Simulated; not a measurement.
# RbMoO3 (Pm-3m): further runs

One crystal, RbMoO3, is run at these levels: LDA, LDA+U; tasks: band structure.

Everything below comes from runs of the program. Logs are shortened: lines on timing, memory, paths and dates and some standing lists are left out, and cuts for length are marked.

### 1 The structure

It takes space group Pm-3m (No. 221, cubic). Conventional cell: a = 4.053 Å, b = 4.053 Å, c = 4.053 Å, α = 90.00°, β = 90.00°, γ = 90.00°. Around Mo (site symmetry m-3m) lie 6 O at 2.03 Å. Rb (site symmetry m-3m) has 12 O at 2.87 Å as nearest neighbours. O (site symmetry 4/mmm) is surrounded by 2 Mo at 2.03 Å.

The cell comes from a database or a generator and needn't be the stable form of this composition.

### 2 Band structure, LDA

input.yaml

```yaml
crystal:
  lattice:
    - [4.052919, 0.0, 0.0]
    - [0.0, 4.052919, 0.0]
    - [0.0, 0.0, 4.052919]
  atoms:
    - { symbol: Mo, position: [0.0, 0.0, 0.0] }
    - { symbol: Rb, position: [0.5, 0.5, 0.5] }
    - { symbol: O, position: [0.0, 0.0, 0.5] }
    - { symbol: O, position: [0.0, 0.5, 0.0] }
    - { symbol: O, position: [0.5, 0.0, 0.0] }
hamiltonian:
  xc: lda
  pseudopotentials: { kind: paw }
kpoints:
  mp_grid: { grid: [7, 7, 7] }
  band_path:
    path:
      - [[0.0, 0.0, 0.0], [0.0, 0.5, 0.0], [0.5, 0.5, 0.0], [0.0, 0.0, 0.0], [0.5, 0.5, 0.5], [0.0, 0.5, 0.0]]
      - [[0.5, 0.5, 0.0], [0.5, 0.5, 0.5]]
    npoints: 14
scf:
  occupations: { method: fermi_dirac, width: 0.05 }
  n_extra_bands: 12
output:
  forces: true
  stress: true
  eigenvalues: true
  fatbands: true
```

Potentials or basis: built-in PAW.

Started as:

```
> dft run input.yaml --threads 2 --pin off --max-ram 5632MiB --backend cpu --events-out ev --progress --plain --runs-dir out
```

What it wrote:

```text
Warning: RAYON_NUM_THREADS=2 ignored (pool sized by the plan → 2); use --threads N
scf.n_extra_bands = 12 over 21 filled bands (N_el = 41.0): the run solves 33 bands
Engine: dft, aarch64-unknown-linux-gnu
Pseudopotentials: kind: paw
Pseudopotential: Mo, paw, valence charge 14, recommended cutoff 420 eV (normal), Mo.paw
Pseudopotential: Rb, paw, valence charge 9, recommended cutoff 420 eV (normal), Rb.paw
Pseudopotential: O, paw, valence charge 6, recommended cutoff 420 eV (normal), O.paw
Functional definition: SPW92
  exchange = slater_x
  correlation = pw_c
Crystal: 5 atoms, lattice volume = 66.574 Å³
Basis set: ecut = 420 eV, 1309 PW (Γ)
Bands: 33, of which v1, the nominal top of the filled ones, is band 21 counted from 1 (20 counted from 0)
Symmetry: 48 space group operations
Space group: Pm-3m (ITA 221), of the structure as read, at distance tolerance 4.1e-5 Å
k-points: 20 of 343
Non-local potential: Mo, projectors of the file, l = 0: 3, l = 1: 2, l = 2: 2, l = 3: 1
Non-local potential: Rb, projectors of the file, l = 0: 3, l = 1: 2, l = 2: 2
Non-local potential: O, projectors of the file, l = 0: 2, l = 1: 2, l = 2: 1
PAW form: soft (Blöchl's): semilocal exchange-correlation on the pseudo side does not see the compensation charge
PAW frozen core: Mo, regenerated for the run's functional, and the local potential with it (the file was generated under x = pbe(κ = 0.804, μ = 0.2195149727645171), c = pbe(β = 0.06672455060314922))
PAW frozen core: Rb, regenerated for the run's functional, and the local potential with it (the file was generated under x = pbe(κ = 0.804, μ = 0.2195149727645171), c = pbe(β = 0.06672455060314922))
PAW frozen core: O, regenerated for the run's functional, and the local potential with it (the file was generated under x = pbe(κ = 0.804, μ = 0.2195149727645171), c = pbe(β = 0.06672455060314922))
PAW one-centre angular grid: Mo, 590 points (default); XC on 64 Gauss nodes
PAW one-centre angular grid: Rb, 110 points (default); XC on 64 Gauss nodes
PAW one-centre angular grid: O, 110 points (default); XC on 64 Gauss nodes
Initial density: superposition of atomic densities (neutral atoms: chi_scale 0, normalization atom), corrected by the library's trained network
Initial wavefunctions: pseudopotential atomic-orbital guess
Functional: x = slater, c = lda
SCF iter   1: F=—  HF=-9682.094544 eV  |F-HF|=—  |Δ(HF+E_count)|=         —  Δρ=1.98e-2  dr2=2.67e-1  ethr=1.77e-3  ⟨swp⟩=6.0  Hψ=3080  notcnv=0  defer=13
preconditioner: auto → LDOS  [insulator: Δε(μ)=0.553 eV  Ē_g=16.014 eV  σ=0.050 eV  W_gap=0.69  n_scr=18 (ndim 8)  ℏωp=26.1 eV  f_vac=0.010  D(μ)=1.52/eV (n_scr^D=6)  ε∞_Penn≈3.7  β→1.0]
SCF iter   2: F=—  HF=-9682.074105 eV  |F-HF|=—  |Δ(HF+E_count)|=   2.04e-2  Δρ=1.60e-2  dr2=1.20e-1  ethr=6.52e-4  ⟨swp⟩=2.0  Hψ=1260  notcnv=0  defer=71
preconditioner: auto → Resta (q_TF=auto, 2.517 Å⁻¹)  ε∞=3.6  [insulator: Δε(μ)=0.518 eV  Ē_g=16.166 eV  σ=0.050 eV  W_gap=0.68  n_scr=18 (ndim 8)  ℏωp=26.1 eV  f_vac=0.007  D(μ)=1.53/eV (n_scr^D=6)  ε∞_Penn≈3.6  β→0.5]
SCF iter   3: F=—  HF=-9682.046481 eV  |F-HF|=—  |Δ(HF+E_count)|=   2.76e-2  Δρ=1.73e-3  dr2=6.08e-4  ethr=2.94e-4  ⟨swp⟩=2.0  Hψ=946  notcnv=0  defer=73
SCF iter   4: F=—  HF=-9682.046363 eV  |F-HF|=—  |Δ(HF+E_count)|=   1.18e-4  Δρ=4.13e-4  dr2=4.96e-5  ethr=1.48e-6  ⟨swp⟩=2.4  Hψ=884  notcnv=0  defer=73
SCF iter   5: F=—  HF=-9682.046354 eV  |F-HF|=—  |Δ(HF+E_count)|=   9.18e-6  Δρ=4.82e-5  dr2=1.51e-6  ethr=1.21e-7  ⟨swp⟩=1.6  Hψ=779  notcnv=0  defer=73
SCF iter   6: F=-9682.046354 eV  HF=-9682.046354 eV  |F-HF|=1.03e-8  |Δ(HF+E_count)|=   8.56e-8  Δρ=7.82e-6  dr2=2.69e-8  ethr=2.44e-10  ⟨swp⟩=10.2  Hψ=3452  notcnv=0
SCF 1 converged in 6 iterations: F = -9682.046354 eV  dr2 = 2.69e-8
NSCF: frozen V_eff on 86 k-points
SCF converged after 6 iterations
Free energy (F): -9682.046354 eV
Harris-Foulkes:  -9682.046354 eV  (|F-HF|=1.03e-8)
Internal energy: -9682.034643 eV  (E = F + TS)
E sigma→0 (E₀):  -9682.040499 eV
Entropy (-TS):   -0.011710 eV (-2.342 meV/atom)
Fermi energy:    9.827852 eV
--- Per-component energies (eV) ---
  E_band       = -227.858139
  E_kinetic    = 1146.053692
  E_local      = -2646.256248  (includes V_loc(G=0)·N_el)
  E_nonlocal   = 470.831444
  E_hartree    = 868.187036
  E_xc         = -526.588030
  E_vxc        = -641.560815  (∫ρ·V_xc dr)
  E_paw        = -6051.083631  (= ΣΔE_a)
  E_vpaw       = -293.307795  (= ΣTr[D̂ρ^β])
  E_aug_tail   = 0.007521  (compensation charges beyond the density's cutoff)
  E_ewald      = -2944.221267
  E_core_change = 1.034840  (= ΣΔE_core)
  E_smearing   = -0.011710  (= −TS)
  E_closure    = -0.000000  (closes the sum)
  Σ components = -9682.046354   (vs F -9682.046354, Δ=0.00e0)
--- Forces (eV/Å), atoms counted from 1 ---
  atom   1  Mo    -0.00000000    -0.00000000     0.00000000
  atom   2  Rb     0.00000000     0.00000000     0.00000000
  atom   3  O      0.00000000     0.00000000     0.00000000
  atom   4  O      0.00000000     0.00000000     0.00000000
  atom   5  O     -0.00000000    -0.00000000     0.00000000
  max |Σ_I F_I| component: 1.13e-29 eV/Å
--- Stress (GPa, compression-positive) ---
      -17.897990       0.000000       0.000000
        0.000000     -17.897990       0.000000
        0.000000       0.000000     -17.897990
  P = ⅓ Tr σ = -17.8980 GPa (-178.980 kbar)
--- Band table (eV; the first three rows and the last of 20) ---
  k-point 0: bands = ["-52.7371", "-26.8072", "-26.8072", "-26.8072", "-15.1890", "-8.5765", "-8.0870", "-8.0870", "0.5205", "0.5205", "0.5205", "5.8949", "5.8949", "5.8949", "7.1759", "7.1759", "7.1759", "7.6820", "7.6820", "7.6820", "8.6874", "8.6874", "8.6874", "11.7539", "11.7539", "15.1975", "16.0031", "16.0031", "19.7627", "19.7627", "19.7627", "22.5782", "24.4626"]
  k-point 1: bands = ["-52.7370", "-26.8165", "-26.8068", "-26.8068", "-15.1759", "-8.5511", "-8.0827", "-8.0106", "0.5422", "0.5422", "0.5592", "5.2927", "5.8631", "5.8631", "6.7763", "6.7763", "7.0833", "7.2334", "7.5250", "7.5250", "8.7024", "9.3611", "9.3611", "11.7554", "12.5575", "15.6192", "16.2807", "16.3599", "19.6395", "19.8159", "19.8159", "22.4119", "24.6043"]
  k-point 2: bands = ["-52.7367", "-26.8373", "-26.8059", "-26.8059", "-15.1464", "-8.5583", "-8.0732", "-7.7529", "0.5921", "0.5921", "0.6491", "4.0361", "5.7864", "5.7864", "6.1994", "6.1994", "6.6588", "6.8859", "7.3829", "7.3829", "8.7366", "10.3820", "10.3820", "11.7588", "13.7586", "16.5464", "16.9363", "17.4956", "19.3761", "19.8663", "19.8663", "22.0620", "25.0930"]
  k-point 19: bands = ["-52.7354", "-26.8493", "-26.8492", "-26.8492", "-15.0493", "-7.5428", "-7.4957", "-7.4957", "-0.0896", "-0.0896", "-0.0032", "2.9307", "2.9307", "3.4830", "5.0111", "5.1568", "5.1568", "8.0709", "8.0709", "8.1228", "11.9914", "12.0064", "12.0064", "16.7055", "16.7055", "17.2416", "17.3117", "17.3117", "20.0263", "21.1133", "21.1133", "22.9959", "23.1555"]
```

Run time: 4.7 s. Hardware: 2 threads of Arm Neoverse V2, shared host; peak memory 0.34 GiB.

Results:

| Quantity | Value |
| --- | --- |
| Free energy | -9682.0464 eV |
| Pressure | -17.9 GPa |
| Band gap on the k mesh | none (metal or under the smearing width) |

Levels at the corners of the path, in eV from the Fermi level:
| point | band 18 | band 19 | band 20 | band 21 | band 22 | band 23 |
| --- | --- | --- | --- | --- | --- | --- |
| Γ | -2.15 | -2.15 | -2.15 | -1.14 | -1.14 | -1.14 |
| X | -3.11 | -2.54 | -2.54 | -1.06 | 1.35 | 1.35 |
| M | -2.61 | -2.61 | -1.69 | 1.36 | 1.36 | 2.14 |
| Γ | -2.15 | -2.15 | -2.15 | -1.14 | -1.14 | -1.14 |
| R | -1.65 | -1.65 | -1.65 | 2.30 | 2.30 | 2.30 |
| X | -3.11 | -2.54 | -2.54 | -1.06 | 1.35 | 1.35 |
| M | -2.61 | -2.61 | -1.69 | 1.36 | 1.36 | 2.14 |
| R | -1.65 | -1.65 | -1.65 | 2.30 | 2.30 | 2.30 |

Caveat: the pressure holds a Pulay correction of +0.7 GPa for the finite cutoff; an odd number of electrons without spin polarisation forces a metal; a magnetic or distorted state may lie lower; the PAW data sets come from PBE, with cores solved anew for the run's functional, which leaves a small shift of forces and pressure.

### 3 Band structure, LDA+U

Changes to input.yaml since step 2:

```diff
@@ -14,2 +14,3 @@
   pseudopotentials: { kind: paw }
+  hubbard: { sites: [{ species: Mo, l: d, u_eff: 1.0 }] }
 kpoints:
@@ -28,2 +29,6 @@
   eigenvalues: true
-  fatbands: true
+  fatbands: false
+  write_density: true
+  write_potential: true
+  elf: true
+  volumetric_format: npy
```

Potentials or basis: built-in PAW.

Started as:

```
> dft run input.yaml --threads 2 --pin off --max-ram 5632MiB --backend cpu --events-out ev --progress --plain --runs-dir out
```

What it wrote:

```text
Warning: RAYON_NUM_THREADS=2 ignored (pool sized by the plan → 2); use --threads N
Mo: projections on atomic orbitals take those of the free atom [Ar 3d10] 4s2 4p6 4d5 5s1, of charge +0.00 (hamiltonian.pseudopotentials.projection_atoms); the dataset's partial waves leave at most 6.0e-6 of an orbital's norm unspanned inside its sphere
Rb: projections on atomic orbitals take those of the free atom [Ar 3d10] 4s2 4p6 5s1, of charge +0.00 (hamiltonian.pseudopotentials.projection_atoms); the dataset's partial waves leave at most 2.5e-6 of an orbital's norm unspanned inside its sphere
O: projections on atomic orbitals take those of the free atom [He] 2s2 2p4, of charge +0.00 (hamiltonian.pseudopotentials.projection_atoms); the dataset's partial waves leave at most 1.9e-8 of an orbital's norm unspanned inside its sphere
scf.n_extra_bands = 12 over 21 filled bands (N_el = 41.0): the run solves 33 bands
Engine: dft, aarch64-unknown-linux-gnu
Pseudopotentials: kind: paw
Pseudopotential: Mo, paw, valence charge 14, recommended cutoff 420 eV (normal), Mo.paw
Pseudopotential: Rb, paw, valence charge 9, recommended cutoff 420 eV (normal), Rb.paw
Pseudopotential: O, paw, valence charge 6, recommended cutoff 420 eV (normal), O.paw
Functional definition: SPW92
  exchange = slater_x
  correlation = pw_c
[... 52 lines left out ...]
  E_aug_tail   = 0.007522  (compensation charges beyond the density's cutoff)
  E_ewald      = -2944.221267
  E_core_change = 1.034840  (= ΣΔE_core)
  E_smearing   = -0.011713  (= −TS)
  E_closure    = -0.000000  (closes the sum)
  Σ components = -9680.836277   (vs F -9680.836277, Δ=0.00e0)
--- Forces (eV/Å), atoms counted from 1 ---
  atom   1  Mo    -0.00000000     0.00000000     0.00000000
  atom   2  Rb    -0.00000000     0.00000000     0.00000000
  atom   3  O      0.00000000    -0.00000000     0.00000000
  atom   4  O      0.00000000     0.00000000     0.00000000
  atom   5  O      0.00000000    -0.00000000     0.00000000
  max |Σ_I F_I| component: 1.59e-29 eV/Å
--- Stress (GPa, compression-positive) ---
      -17.795950       0.000000       0.000000
        0.000000     -17.795950       0.000000
       -0.000000       0.000000     -17.795950
  P = ⅓ Tr σ = -17.7959 GPa (-177.959 kbar)
--- Band table (eV; the first three rows and the last of 20) ---
  k-point 0: bands = ["-52.7802", "-26.8469", "-26.8469", "-26.8469", "-15.1849", "-8.5675", "-8.0508", "-8.0508", "0.5246", "0.5246", "0.5246", "5.9013", "5.9013", "5.9013", "7.1863", "7.1863", "7.1863", "7.6926", "7.6926", "7.6926", "8.6906", "8.6906", "8.6906", "11.8282", "11.8282", "15.2009", "16.0110", "16.0110", "19.7636", "19.7636", "19.7636", "22.5683", "24.4656"]
  k-point 1: bands = ["-52.7800", "-26.8561", "-26.8465", "-26.8465", "-15.1718", "-8.5410", "-8.0467", "-7.9778", "0.5464", "0.5464", "0.5634", "5.3070", "5.8696", "5.8696", "6.7861", "6.7861", "7.0937", "7.2461", "7.5353", "7.5353", "8.7055", "9.3648", "9.3648", "11.8302", "12.6240", "15.6236", "16.2883", "16.3669", "19.6407", "19.8175", "19.8175", "22.4059", "24.6066"]
  k-point 2: bands = ["-52.7797", "-26.8768", "-26.8456", "-26.8456", "-15.1423", "-8.5431", "-8.0375", "-7.7315", "0.5966", "0.5966", "0.6535", "4.0643", "5.7930", "5.7930", "6.2088", "6.2088", "6.6695", "6.8959", "7.3932", "7.3932", "8.7394", "10.3848", "10.3848", "11.8347", "13.8175", "16.5548", "16.9430", "17.4989", "19.3781", "19.8693", "19.8693", "22.0618", "25.0939"]
  k-point 19: bands = ["-52.7784", "-26.8887", "-26.8886", "-26.8886", "-15.0452", "-7.5332", "-7.4842", "-7.4842", "-0.0836", "-0.0836", "0.0026", "2.9850", "2.9850", "3.4862", "5.0198", "5.1653", "5.1653", "8.0824", "8.0824", "8.1345", "11.9893", "12.0043", "12.0043", "16.7582", "16.7582", "17.2434", "17.3194", "17.3194", "20.0285", "21.1182", "21.1182", "22.9989", "23.1604"]
Occupation matrices written to <dir>
```

It took 4.6 s on 2 threads of Arm Neoverse V2, shared host; peak memory 0.42 GiB.

What came out:

```yaml
Free_energy: -9680.8363 eV
Pressure: -17.8 GPa
Band_gap_on_the_k_mesh: none (metal or under the smearing width)
```

Levels at the corners of the path, in eV from the Fermi level:
| point | band 16 | band 17 | band 18 | band 19 | band 20 | band 21 | band 22 | band 23 | band 24 | band 25 |
| --- | --- | --- | --- | --- | --- | --- | --- | --- | --- | --- |
| Γ | -2.64 | -2.64 | -2.14 | -2.14 | -2.14 | -1.14 | -1.14 | -1.14 | 2.00 | 2.00 |
| X | -4.00 | -3.55 | -3.10 | -2.54 | -2.54 | -1.06 | 1.35 | 1.35 | 2.01 | 4.75 |
| M | -4.54 | -3.53 | -2.60 | -2.60 | -1.68 | 1.36 | 1.36 | 2.13 | 3.26 | 7.26 |
| Γ | -2.64 | -2.64 | -2.14 | -2.14 | -2.14 | -1.14 | -1.14 | -1.14 | 2.00 | 2.00 |
| R | -4.68 | -4.68 | -1.64 | -1.64 | -1.64 | 2.30 | 2.30 | 2.30 | 7.15 | 7.15 |
| X | -4.00 | -3.55 | -3.10 | -2.54 | -2.54 | -1.06 | 1.35 | 1.35 | 2.01 | 4.75 |
| M | -4.54 | -3.53 | -2.60 | -2.60 | -1.68 | 1.36 | 1.36 | 2.13 | 3.26 | 7.26 |
| R | -4.68 | -4.68 | -1.64 | -1.64 | -1.64 | 2.30 | 2.30 | 2.30 | 7.15 | 7.15 |

Eigenvalues of the final occupation matrices:
| site | spin | trace | eigenvalues |
| --- | --- | --- | --- |
| site 1 | 1 | 2.14 | 0.36 0.36 0.47 0.47 0.47 |

Caveat: the pressure holds a Pulay correction of +0.7 GPa for the finite cutoff; an odd number of electrons without spin polarisation forces a metal; a magnetic or distorted state may lie lower; U without spin polarisation on a metal has little footing; the PAW data sets come from PBE, with cores solved anew for the run's functional, which leaves a small shift of forces and pressure.

(Continued in part 2 of 2.)
